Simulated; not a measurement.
# RbTe4: one candidate of a structure search, part 2 of 3

Aim: relax a trial structure of RbTe4 and see where it ends.

DFT PBE, scalar-relativistic, plane waves, PAW.

## (3) Rough relaxation on the coarse mesh

Changes to input.yaml since step 2:

```diff
@@ -29 +29,6 @@
   eigenvalues: true
+relax:
+  adjacent_minimum: "off"
+  f_tol: 0.04
+  max_steps: 70
+  cell: { stress_tol: 0.4 }
```

Started as:

```bash
$ dft run input.yaml --threads 1 --pin off --max-ram 2560MiB --backend cpu --events-out ev --progress --plain --runs-dir out
```

Output:

```text
Warning: RAYON_NUM_THREADS=1 ignored (pool sized by the plan → 1); use --threads N
Engine: dft, aarch64-unknown-linux-gnu
Pseudopotentials: kind: paw
Pseudopotential: Rb, paw, valence charge 9, recommended cutoff 420 eV (normal), Rb.paw
Pseudopotential: Te, paw, valence charge 16, recommended cutoff 420 eV (normal), Te.paw
Functional definition: PBE
  parameter kappa = 0.804
  parameter beta = 0.06672455060314922
  exchange = pbe_x(kappa = kappa, mu = beta*pi^2/3)
  correlation = pbe_c(beta = beta)
Crystal: 10 atoms, lattice volume = 241.991 Å³
Basis set: ecut = 420 eV, 4743 PW (Γ), exchange–correlation on 80×80×120 points (8 copies of the dense FFT grid, shifted against one another)
Bands: 88, of which v1, the nominal top of the filled ones, is band 73 counted from 1 (72 counted from 0)
Symmetry: 12 space group operations
Space group: P-6c2 (ITA 188), of the structure as read, at distance tolerance 6.2e-5 Å
k-points: 6 of 18 (time reversal used)
Non-local potential: Rb, projectors of the file, l = 0: 3, l = 1: 2, l = 2: 2
Non-local potential: Te, projectors of the file, l = 0: 2, l = 1: 2, l = 2: 2, l = 3: 2
PAW form: soft (Blöchl's): semilocal exchange-correlation on the pseudo side does not see the compensation charge
PAW one-centre angular grid: Rb, 110 points (default); XC on 64 Gauss nodes
PAW one-centre angular grid: Te, 590 points (default); XC on 64 Gauss nodes
Initial density: superposition of atomic densities (neutral atoms: chi_scale 0, normalization atom), corrected by the library's trained network
Initial wavefunctions: pseudopotential atomic-orbital guess
Functional: x = pbe(κ = 0.804, μ = 0.2195149727645171), c = pbe(β = 0.06672455060314922)
SCF iter   1: F=—  HF=-62364.045736 eV  |F-HF|=—  |Δ(HF+E_count)|=         —  Δρ=4.69e-3  dr2=1.02e-1  ethr=1.77e-3  ⟨swp⟩=8.2  Hψ=2312  notcnv=0  defer=13
preconditioner: auto → Resta (q_TF=auto, 2.508 Å⁻¹)  ε∞=4.0  [insulator: Δε(μ)=0.153 eV  Ē_g=10.769 eV  σ=0.100 eV  W_gap=0.55  n_scr=60 (ndim 8)  ℏωp=18.8 eV  f_vac=0.002  D(μ)=6.03/eV (n_scr^D=34)  ε∞_Penn≈4.0]
SCF iter   2: F=—  HF=-62364.023617 eV  |F-HF|=—  |Δ(HF+E_count)|=   2.21e-2  Δρ=2.61e-3  dr2=2.87e-2  ethr=6.96e-5  ⟨swp⟩=2.2  Hψ=731  notcnv=0  defer=13
preconditioner: auto → Kerker (q_TF=auto, 2.508 Å⁻¹)  [metal: Δε(μ)=0.127 eV  Ē_g=10.769 eV  σ=0.100 eV  W_gap=0.48  n_scr=60 (ndim 8)  ℏωp=18.8 eV  f_vac=0.002  D(μ)=6.25/eV (n_scr^D=34)]
SCF iter   3: F=—  HF=-62364.018225 eV  |F-HF|=—  |Δ(HF+E_count)|=   5.39e-3  Δρ=5.38e-4  dr2=8.63e-4  ethr=1.96e-5  ⟨swp⟩=2.0  Hψ=653  notcnv=0  defer=13
SCF iter   4: F=—  HF=-62364.017922 eV  |F-HF|=—  |Δ(HF+E_count)|=   3.03e-4  Δρ=2.21e-4  dr2=1.57e-4  ethr=5.91e-7  ⟨swp⟩=2.0  Hψ=922  notcnv=0  defer=13
SCF iter   5: F=—  HF=-62364.017923 eV  |F-HF|=—  |Δ(HF+E_count)|=   3.94e-7  Δρ=6.04e-5  dr2=1.29e-5  ethr=1.08e-7  ⟨swp⟩=2.0  Hψ=895  notcnv=0  defer=13
SCF iter   6: F=—  HF=-62364.017928 eV  |F-HF|=—  |Δ(HF+E_count)|=   5.41e-6  Δρ=1.68e-5  dr2=1.33e-6  ethr=8.83e-9  ⟨swp⟩=2.0  Hψ=925  notcnv=0  defer=13
SCF iter   7: F=—  HF=-62364.017929 eV  |F-HF|=—  |Δ(HF+E_count)|=   4.87e-7  Δρ=5.67e-6  dr2=1.40e-7  ethr=9.14e-10  ⟨swp⟩=2.0  Hψ=665  notcnv=0  defer=13
SCF iter   8: F=-62364.017929 eV  HF=-62364.017929 eV  |F-HF|=6.48e-9  |Δ(HF+E_count)|=   8.45e-9  Δρ=2.62e-6  dr2=2.75e-8  ethr=6.85e-11  ⟨swp⟩=11.3  Hψ=2463  notcnv=0
SCF 1 converged in 8 iterations: F = -62364.017929 eV  dr2 = 2.75e-8
relax step   1: F+E_penalty+E_count = -62364.01792860 eV  Δ(F+E_penalty+E_count) = +0.000e0 eV  max|allowed force component| = 1.487e0 eV/Å  Δτ_max = 0.0000 Å  P = +39.069 GPa  Ω = 241.991 Å³  (8 SCF iters, dr2 threshold 1.00e-7 eV, accepted)
Crystal: 10 atoms, lattice volume = 276.505 Å³
Basis set: ecut = 420 eV, 5411 PW (Γ), exchange–correlation on 80×80×120 points (8 copies of the dense FFT grid, shifted against one another)
Initial density: handed on by an earlier stage of this run
Initial wavefunctions: those handed on with the density
iter 1 solved again at ethr=9.68e-5 eV; its pass at ethr=3.10e-3 eV (dr2=1.41e-1 eV) is discarded
SCF iter   1: F=—  HF=-62370.511066 eV  |F-HF|=—  |Δ(HF+E_count)|=         —  Δρ=4.37e-3  dr2=1.41e-1  ethr=9.68e-5  ⟨swp⟩=2.3  Hψ=2780  notcnv=0
preconditioner: auto → LDOS  [insulator: Δε(μ)=0.128 eV  Ē_g=10.226 eV  σ=0.100 eV  W_gap=0.63  n_scr=60 (ndim 8)  ℏωp=17.6 eV  f_vac=0.020  D(μ)=6.66/eV (n_scr^D=40)  ε∞_Penn≈4.0  β→1.0]
SCF iter   2: F=—  HF=-62370.476089 eV  |F-HF|=—  |Δ(HF+E_count)|=   3.50e-2  Δρ=2.23e-3  dr2=1.77e-2  ethr=9.67e-5  ⟨swp⟩=3.3  Hψ=1022  notcnv=0
SCF iter   3: F=—  HF=-62370.473650 eV  |F-HF|=—  |Δ(HF+E_count)|=   2.44e-3  Δρ=1.32e-3  dr2=6.56e-3  ethr=1.21e-5  ⟨swp⟩=2.0  Hψ=908  notcnv=0
SCF iter   4: F=—  HF=-62370.471466 eV  |F-HF|=—  |Δ(HF+E_count)|=   2.18e-3  Δρ=2.76e-4  dr2=5.59e-4  ethr=4.49e-6  ⟨swp⟩=2.0  Hψ=907  notcnv=0
SCF iter   5: F=—  HF=-62370.471306 eV  |F-HF|=—  |Δ(HF+E_count)|=   1.60e-4  Δρ=7.36e-5  dr2=4.68e-5  ethr=3.83e-7  ⟨swp⟩=2.0  Hψ=657  notcnv=0
SCF iter   6: F=—  HF=-62370.471298 eV  |F-HF|=—  |Δ(HF+E_count)|=   8.04e-6  Δρ=3.41e-5  dr2=4.32e-6  ethr=3.21e-8  ⟨swp⟩=2.8  Hψ=938  notcnv=0
SCF iter   7: F=-62370.471297 eV  HF=-62370.471297 eV  |F-HF|=1.88e-7  |Δ(HF+E_count)|=   1.05e-6  Δρ=1.03e-5  dr2=4.65e-7  ethr=6.85e-10  ⟨swp⟩=8.2  Hψ=2304  notcnv=0
SCF 2 converged in 7 iterations: F = -62370.471297 eV  dr2 = 4.65e-7
relax step   2: F+E_penalty+E_count = -62370.47129672 eV  Δ(F+E_penalty+E_count) = -6.453e0 eV  max|allowed force component| = 3.801e-1 eV/Å  Δτ_max = 0.0348 Å  P = +20.536 GPa  Ω = 276.505 Å³  energy of the carried Pulay correction = -7.388e-3 eV  (7 SCF iters, dr2 threshold 1.00e-6 eV, accepted)
Crystal: 10 atoms, lattice volume = 314.880 Å³
Basis set: ecut = 420 eV, 6151 PW (Γ), exchange–correlation on 80×80×120 points (8 copies of the dense FFT grid, shifted against one another)
iter 1 solved again at ethr=4.21e-5 eV; its pass at ethr=3.10e-3 eV (dr2=6.14e-2 eV) is discarded
SCF iter   1: F=—  HF=-62373.948647 eV  |F-HF|=—  |Δ(HF+E_count)|=         —  Δρ=2.35e-3  dr2=6.19e-2  ethr=4.21e-5  ⟨swp⟩=2.8  Hψ=2648  notcnv=0
preconditioner: auto → LDOS  [insulator: Δε(μ)=0.118 eV  Ē_g=9.788 eV  σ=0.100 eV  W_gap=0.55  n_scr=84 (ndim 8)  ℏωp=16.5 eV  f_vac=0.039  D(μ)=8.33/eV (n_scr^D=54)  ε∞_Penn≈3.8  β→1.0]
SCF iter   2: F=—  HF=-62373.930467 eV  |F-HF|=—  |Δ(HF+E_count)|=   1.82e-2  Δρ=1.48e-3  dr2=7.64e-3  ethr=4.21e-5  ⟨swp⟩=3.3  Hψ=1042  notcnv=0
SCF iter   3: F=—  HF=-62373.929806 eV  |F-HF|=—  |Δ(HF+E_count)|=   6.61e-4  Δρ=7.76e-4  dr2=2.37e-3  ethr=5.23e-6  ⟨swp⟩=2.0  Hψ=907  notcnv=0
SCF iter   4: F=—  HF=-62373.929067 eV  |F-HF|=—  |Δ(HF+E_count)|=   7.39e-4  Δρ=2.05e-4  dr2=3.00e-4  ethr=1.62e-6  ⟨swp⟩=2.0  Hψ=905  notcnv=0
SCF iter   5: F=—  HF=-62373.928958 eV  |F-HF|=—  |Δ(HF+E_count)|=   1.09e-4  Δρ=6.42e-5  dr2=3.06e-5  ethr=2.05e-7  ⟨swp⟩=2.3  Hψ=777  notcnv=0
SCF iter   6: F=—  HF=-62373.928952 eV  |F-HF|=—  |Δ(HF+E_count)|=   5.78e-6  Δρ=2.88e-5  dr2=5.37e-6  ethr=2.09e-8  ⟨swp⟩=2.0  Hψ=907  notcnv=0
SCF iter   7: F=-62373.928951 eV  HF=-62373.928951 eV  |F-HF|=1.50e-7  |Δ(HF+E_count)|=   1.36e-6  Δρ=6.54e-6  dr2=2.90e-7  ethr=6.85e-10  ⟨swp⟩=8.3  Hψ=2298  notcnv=0
SCF 3 converged in 7 iterations: F = -62373.928951 eV  dr2 = 2.90e-7
relax step   3: F+E_penalty+E_count = -62373.92895058 eV  Δ(F+E_penalty+E_count) = -3.458e0 eV  max|allowed force component| = 1.355e-1 eV/Å  Δτ_max = 0.0061 Å  P = +9.208 GPa  Ω = 314.880 Å³  energy of the carried Pulay correction = -1.398e-2 eV  (7 SCF iters, dr2 threshold 1.00e-6 eV, accepted)
[... from here on, the SCF cycles and remarks between the steps are left out ...]
relax step   4: F+E_penalty+E_count = -62375.28249345 eV  Δ(F+E_penalty+E_count) = -1.354e0 eV  max|allowed force component| = 4.524e-2 eV/Å  Δτ_max = 0.0177 Å  P = +2.735 GPa  Ω = 351.232 Å³  energy of the carried Pulay correction = -1.910e-2 eV  (7 SCF iters, dr2 threshold 1.00e-6 eV, accepted)
relax step   5: F+E_penalty+E_count = -62375.48794978 eV  Δ(F+E_penalty+E_count) = -2.055e-1 eV  max|allowed force component| = 4.487e-2 eV/Å  Δτ_max = 0.0304 Å  P = +0.114 GPa  Ω = 369.924 Å³  energy of the carried Pulay correction = -2.141e-2 eV  (7 SCF iters, dr2 threshold 1.00e-6 eV, accepted)
relax step   6: F+E_penalty+E_count = -62375.49517248 eV  Δ(F+E_penalty+E_count) = -7.223e-3 eV  max|allowed force component| = 2.903e-2 eV/Å  Δτ_max = 0.0133 Å  P = -0.131 GPa  Ω = 371.427 Å³  energy of the carried Pulay correction = -2.158e-2 eV  (6 SCF iters, dr2 threshold 1.26e-7 eV, accepted)
relax step   7: F+E_penalty+E_count = -62375.49806066 eV  Δ(F+E_penalty+E_count) = -2.888e-3 eV  max|allowed force component| = 1.003e-2 eV/Å  Δτ_max = 0.0105 Å  P = -0.101 GPa  Ω = 370.778 Å³  energy of the carried Pulay correction = -2.151e-2 eV  (7 SCF iters, accepted)
relax step   8: F+E_penalty+E_count = -62375.75421609 eV  Δ(F+E_penalty+E_count) = -2.562e-1 eV  max|allowed force component| = 1.540e-2 eV/Å  Δτ_max = 0.0000 Å  P = +1.254 GPa  Ω = 370.778 Å³  stress off target by 1.65e0 GPa  SCF on the basis re-selected at this cell (its energy is not comparable with the rows above)  (8 SCF iters)
relax step   9: F+E_penalty+E_count = -62375.85859377 eV  Δ(F+E_penalty+E_count) = -1.044e-1 eV  max|allowed force component| = 4.573e-2 eV/Å  Δτ_max = 0.0103 Å  P = +0.351 GPa  Ω = 380.135 Å³  energy of the carried Pulay correction = -1.023e-3 eV  (6 SCF iters, dr2 threshold 1.00e-6 eV, accepted)
relax step  10: F+E_penalty+E_count = -62375.93125614 eV  Δ(F+E_penalty+E_count) = -7.266e-2 eV  max|allowed force component| = 1.168e-1 eV/Å  Δτ_max = 0.0173 Å  P = -0.333 GPa  Ω = 385.168 Å³  energy of the carried Pulay correction = -1.568e-3 eV  (6 SCF iters, dr2 threshold 1.00e-6 eV, accepted)
relax step  11: F+E_penalty+E_count = -62375.94361335 eV  Δ(F+E_penalty+E_count) = -1.236e-2 eV  max|allowed force component| = 3.145e-2 eV/Å  Δτ_max = 0.0193 Å  P = -0.245 GPa  Ω = 383.676 Å³  energy of the carried Pulay correction = -1.411e-3 eV  (6 SCF iters, dr2 threshold 8.53e-7 eV, accepted)
Basis set: ecut = 420 eV, 7469 PW (Γ), exchange–correlation on 100×100×120 points (8 copies of the dense FFT grid, shifted against one another)
iter 1 solved again at ethr=3.78e-7 eV; its pass at ethr=3.10e-3 eV (dr2=5.51e-4 eV) is discarded
SCF iter   1: F=—  HF=-62375.938060 eV  |F-HF|=—  |Δ(HF+E_count)|=         —  Δρ=2.88e-4  dr2=8.61e-6  ethr=3.78e-7  ⟨swp⟩=4.0  Hψ=3481  notcnv=0
preconditioner: auto → LDOS  [insulator: Δε(μ)=0.180 eV  Ē_g=9.280 eV  σ=0.100 eV  W_gap=0.68  n_scr=84 (ndim 8)  ℏωp=14.9 eV  f_vac=0.058  D(μ)=8.76/eV (n_scr^D=58)  ε∞_Penn≈3.6  β→1.0]
SCF iter   2: F=—  HF=-62375.945047 eV  |F-HF|=—  |Δ(HF+E_count)|=   6.99e-3  Δρ=1.40e-5  dr2=8.38e-7  ethr=5.90e-9  ⟨swp⟩=2.0  Hψ=971  notcnv=0
SCF iter   3: F=—  HF=-62375.945047 eV  |F-HF|=—  |Δ(HF+E_count)|=   4.46e-7  Δρ=5.89e-6  dr2=2.00e-7  ethr=5.74e-10  ⟨swp⟩=2.0  Hψ=970  notcnv=0
SCF iter   4: F=—  HF=-62375.945047 eV  |F-HF|=—  |Δ(HF+E_count)|=   4.08e-7  Δρ=2.16e-6  dr2=3.35e-8  ethr=1.37e-10  ⟨swp⟩=2.0  Hψ=970  notcnv=0
SCF iter   5: F=—  HF=-62375.945047 eV  |F-HF|=—  |Δ(HF+E_count)|=   3.75e-9  Δρ=1.57e-6  dr2=9.52e-9  ethr=4.38e-12  ⟨swp⟩=8.8  Hψ=2231  notcnv=0
SCF iter   6: F=-62375.945047 eV  HF=-62375.945047 eV  |F-HF|=2.76e-10  |Δ(HF+E_count)|=   7.23e-9  Δρ=2.20e-7  dr2=2.61e-10  ethr=4.38e-12  ⟨swp⟩=4.5  Hψ=1638  notcnv=0
SCF 12 converged in 6 iterations: F = -62375.945047 eV  dr2 = 2.61e-10
relax step  12: F+E_penalty+E_count = -62375.94504701 eV  Δ(F+E_penalty+E_count) = -1.434e-3 eV  max|allowed force component| = 3.152e-2 eV/Å  Δτ_max = 0.0000 Å  P = -0.248 GPa  Ω = 383.676 Å³  stress off target by 2.50e-1 GPa  SCF on the basis re-selected at this cell (its energy is not comparable with the rows above)  (6 SCF iters)
basis re-selected at this cell: Δ(F+E_penalty+E_count) = -1.434e-3 eV, ΔP = -0.004 GPa vs the last step (what re-selecting the basis moved, of the pressure what is left beyond the Pulay correction that the steps carried, after the strain that the cell walked since its last selection, with what the two solves' SCF thresholds leave and, on support functions, any second-order correction that the steps lacked; it is no measure of the basis error at this ecutwfc). The dense FFT grid was sized anew with the basis: this SCF ran on 50×50×60 points, the steps before it on 48×48×64, so part of this shift can come from that change (see relax.cell in the input reference). This SCF's stress stands 2.50e-1 GPa from its target on what of the cell is left free (relax.cell.stress_tol is 4.00e-1 GPa) and its largest allowed force component is 3.15e-2 eV/Å (relax.f_tol is 4.00e-2 eV/Å): within both
SCF converged after 6 iterations
Free energy (F): -62375.945047 eV
Harris-Foulkes:  -62375.945047 eV  (|F-HF|=2.76e-10)
Internal energy: -62375.901228 eV  (E = F + TS)
E sigma→0 (E₀):  -62375.923138 eV
Entropy (-TS):   -0.043819 eV (-4.382 meV/atom)
Fermi energy:    6.976300 eV
--- Per-component energies (eV) ---
  E_band       = -2447.221662
  E_kinetic    = 1822.746092
  E_local      = -13244.934426  (includes V_loc(G=0)·N_el)
  E_nonlocal   = -2137.879528
  E_hartree    = 7661.895151
  E_xc         = -1252.314679
  E_vxc        = -1102.131995  (∫ρ·V_xc dr)
  E_paw        = -42531.424015  (= ΣΔE_a)
  E_vpaw       = -3108.811297  (= ΣTr[D̂ρ^β])
  E_aug_tail   = -0.001394  (compensation charges beyond the density's cutoff)
  E_ewald      = -12693.988429
  E_smearing   = -0.043819  (= −TS)
  E_closure    = 0.000000  (closes the sum)
  Σ components = -62375.945047   (vs F -62375.945047, Δ=0.00e0)
--- Forces (eV/Å), atoms counted from 1 ---
  atom   1  Rb     0.00000000     0.00000000     0.00000000
  atom   2  Rb     0.00000000     0.00000000     0.00000000
  atom   3  Te     0.01999176    -0.02485603     0.00000000
  atom   4  Te     0.01153007     0.02974139     0.00000000
  atom   5  Te    -0.03152183    -0.00488536     0.00000000
  atom   6  Te    -0.01999176    -0.02485603     0.00000000
  atom   7  Te     0.03152183    -0.00488536     0.00000000
  atom   8  Te    -0.01153007     0.02974139     0.00000000
  atom   9  Te     0.00000000     0.00000000     0.00000000
  atom  10  Te     0.00000000     0.00000000    -0.00000000
  max |Σ_I F_I| component: 3.01e-17 eV/Å
--- Stress (GPa, compression-positive) ---
       -0.250342       0.000000       0.000000
        0.000000      -0.250342       0.000000
        0.000000       0.000000      -0.244332
  P = ⅓ Tr σ = -0.2483 GPa (-2.483 kbar)
--- Band table (eV; the first three rows and the last of 6) ---
  k-point 0: bands = ["-30.8131", "-30.8113", "-30.7993", "-30.7993", "-30.7992", "-30.7992", "-30.7768", "-30.7768", "-30.7767", "-30.7767", "-29.8682", "-29.8680", "-29.8569", "-29.8569", "-29.8563", "-29.8563", "-29.8481", "-29.8477", "-29.8420", "-29.8420", "-29.8408", "-29.8408", "-29.7841", "-29.7841", "-29.7841", "-29.7841", "-29.7735", "-29.7735", "-29.6996", "-29.6996", "-29.6995", "-29.6995", "-29.6978", "-29.6978", "-29.6906", "-29.6904", "-29.6904", "-29.6900", "-29.6897", "-29.6897", "-20.3826", "-20.3697", "-6.0296", "-4.8936", "-4.6133", "-4.5287", "-4.5287", "-4.4599", "-4.4599", "-4.3994", "-4.3329", "-3.4747", "-3.4747", "-3.2010", "-3.1009", "-3.1009", "1.3896", "2.8728", "2.8728", "3.1268", "3.1268", "3.6653", "3.8525", "4.0323", "4.0323", "4.3205", "6.1008", "6.1008", "6.1051", "6.1051", "6.2697", "6.6087", "7.5835", "7.5990", "7.5990", "7.7628", "7.7628", "8.4185", "8.4185", "8.7869", "9.7042", "10.4674", "11.3598", "11.7726", "12.0039", "12.0039", "12.1590", "12.1590"]
  k-point 1: bands = ["-30.8122", "-30.8122", "-30.7992", "-30.7992", "-30.7992", "-30.7992", "-30.7767", "-30.7767", "-30.7767", "-30.7767", "-29.8681", "-29.8681", "-29.8566", "-29.8566", "-29.8566", "-29.8566", "-29.8479", "-29.8479", "-29.8414", "-29.8414", "-29.8414", "-29.8414", "-29.7841", "-29.7841", "-29.7841", "-29.7841", "-29.7735", "-29.7735", "-29.6996", "-29.6996", "-29.6996", "-29.6996", "-29.6978", "-29.6978", "-29.6903", "-29.6903", "-29.6900", "-29.6900", "-29.6900", "-29.6900", "-20.3762", "-20.3762", "-5.6480", "-5.6480", "-4.5356", "-4.5356", "-4.4960", "-4.4960", "-4.4960", "-4.4960", "-3.5204", "-3.5204", "-3.2963", "-3.2963", "-3.2963", "-3.2963", "1.8989", "1.8989", "3.0906", "3.0906", "3.0906", "3.0906", "4.5949", "4.5949", "4.5949", "4.5949", "4.9425", "4.9425", "6.2709", "6.2709", "7.0131", "7.0131", "7.0131", "7.0131", "7.9038", "7.9038", "8.3050", "8.3050", "8.3050", "8.3050", "10.3044", "10.3044", "11.7922", "11.7922", "11.9308", "11.9308", "11.9308", "11.9308"]
  k-point 2: bands = ["-30.8131", "-30.8113", "-30.7993", "-30.7993", "-30.7992", "-30.7992", "-30.7768", "-30.7768", "-30.7767", "-30.7767", "-29.8676", "-29.8671", "-29.8575", "-29.8572", "-29.8568", "-29.8562", "-29.8475", "-29.8467", "-29.8425", "-29.8421", "-29.8417", "-29.8409", "-29.7842", "-29.7842", "-29.7833", "-29.7833", "-29.7743", "-29.7743", "-29.6996", "-29.6995", "-29.6995", "-29.6994", "-29.6979", "-29.6978", "-29.6907", "-29.6904", "-29.6903", "-29.6901", "-29.6897", "-29.6895", "-20.3826", "-20.3697", "-5.9213", "-4.7583", "-4.6910", "-4.5625", "-4.5597", "-4.4615", "-4.3990", "-4.3729", "-4.3048", "-4.1814", "-3.4702", "-3.4262", "-3.1506", "-2.3839", "2.0348", "2.5547", "2.7417", "2.8780", "3.4588", "3.7609", "4.2160", "4.2811", "4.5025", "5.1078", "5.1291", "5.6258", "5.7343", "5.7658", "6.0389", "6.4033", "6.8327", "7.2403", "7.4562", "7.6001", "7.9045", "8.1814", "8.4877", "9.3340", "9.9077", "10.8153", "11.0099", "11.0496", "11.6204", "12.1768", "12.4032", "12.4426"]
  k-point 5: bands = ["-30.8122", "-30.8122", "-30.7993", "-30.7993", "-30.7992", "-30.7992", "-30.7767", "-30.7767", "-30.7767", "-30.7767", "-29.8669", "-29.8669", "-29.8578", "-29.8578", "-29.8564", "-29.8564", "-29.8466", "-29.8466", "-29.8427", "-29.8427", "-29.8414", "-29.8414", "-29.7843", "-29.7843", "-29.7828", "-29.7828", "-29.7748", "-29.7748", "-29.6996", "-29.6996", "-29.6994", "-29.6994", "-29.6979", "-29.6979", "-29.6904", "-29.6904", "-29.6901", "-29.6901", "-29.6898", "-29.6898", "-20.3761", "-20.3761", "-5.4502", "-5.4502", "-4.6514", "-4.6514", "-4.5528", "-4.5528", "-4.4244", "-4.4244", "-4.1893", "-4.1893", "-3.3259", "-3.3259", "-2.7340", "-2.7340", "2.7192", "2.7192", "2.8876", "2.8876", "3.3881", "3.3881", "4.0201", "4.0201", "4.5307", "4.5307", "5.2746", "5.2746", "6.0954", "6.0954", "6.1225", "6.1225", "6.7229", "6.7229", "7.3894", "7.3894", "8.5392", "8.5392", "8.8195", "8.8195", "11.1541", "11.1541", "11.2084", "11.2084", "11.4934", "11.4934", "11.6947", "11.6947"]
--- Relaxed structure (10 steps of the walk, 10 accepted, 2 SCFs on fresh bases) ---
  F+E_penalty+E_count = -62375.94504701 eV   max|allowed force component| = 3.152e-2 eV/Å   (the final SCF, on the basis selected at the relaxed cell)
  cell:  # Å, volume = 383.6758 Å³
    - [7.214712330328726, 3.596884749516374e-9, 0.0]
    - [-3.6073561682793565, 6.24812415726306, 0.0]
    - [0.0, 0.0, 8.511297267052013]
  atoms:
    - { symbol: Rb, position: [0.6666666666666665, 0.3333333333333333, -1.9690565541879487e-35] }
    - { symbol: Rb, position: [0.6666666666666665, 0.3333333333333333, 0.49999999999999994] }
    - { symbol: Te, position: [0.09220658711947527, 0.7931513263090014, 0.7499999999999999] }
    - { symbol: Te, position: [0.20684867369099846, 0.29905526081047373, 0.7499999999999999] }
    - { symbol: Te, position: [0.700944739189526, 0.9077934128805247, 0.7499999999999999] }
    - { symbol: Te, position: [0.7009447391895258, 0.7931513263090012, 0.24999999999999997] }
    - { symbol: Te, position: [0.20684867369099857, 0.9077934128805246, 0.24999999999999997] }
    - { symbol: Te, position: [0.09220658711947527, 0.2990552608104738, 0.24999999999999997] }
    - { symbol: Te, position: [0.3333333333333332, 0.6666666666666665, 0.49999999999999994] }
    - { symbol: Te, position: [0.3333333333333332, 0.6666666666666665, -1.6026868628097021e-34] }
```

It took 3.6 min on 1 thread of Arm Neoverse V1, shared host; peak memory 0.62 GiB.

Step by step:

| step | E - E(step 1) (eV/cell) | largest force component (eV/Å) | pressure (GPa) | volume (Å³) |
| --- | --- | --- | --- | --- |
| 1 | 0.0000 | 1.4875 | 39.07 | 241.99 |
| 2 | -6.4534 | 0.3801 | 20.54 | 276.50 |
| 3 | -9.9110 | 0.1355 | 9.21 | 314.88 |
| 4 | -11.2646 | 0.0452 | 2.73 | 351.23 |
| 5 | -11.4700 | 0.0449 | 0.11 | 369.92 |
| 6 | -11.4772 | 0.0290 | -0.13 | 371.43 |
| 7 | -11.4801 | 0.0100 | -0.10 | 370.78 |
| 8 | -11.7363 | 0.0154 | 1.25 | 370.78 |
| 9 | -11.8407 | 0.0457 | 0.35 | 380.13 |
| 10 | -11.9133 | 0.1168 | -0.33 | 385.17 |
| 11 | -11.9257 | 0.0314 | -0.24 | 383.68 |
| 12 | -11.9271 | 0.0315 | -0.25 | 383.68 |

Step 1 is the start. Steps 8, 12 each repeat the geometry before them on a plane-wave basis chosen anew, so the energy can jump there without any move.

|  | before | after | change |
| --- | --- | --- | --- |
| a (Å) | 5.790 | 7.215 | +24.6 % |
| b (Å) | 5.790 | 7.215 | +24.6 % |
| c (Å) | 8.334 | 8.511 | +2.1 % |
| volume (Å³/atom) | 24.20 | 38.37 | +58.5 % |
| shortest distance (Å) | 2.680 | 3.158 | +17.8 % |
| space group (0.01 Å) | P-6c2 | P-6c2 | same |

The run keeps the 12 symmetry operations of the start, so it could not have lowered the symmetry.

(Part 2 of 3 ends here.)
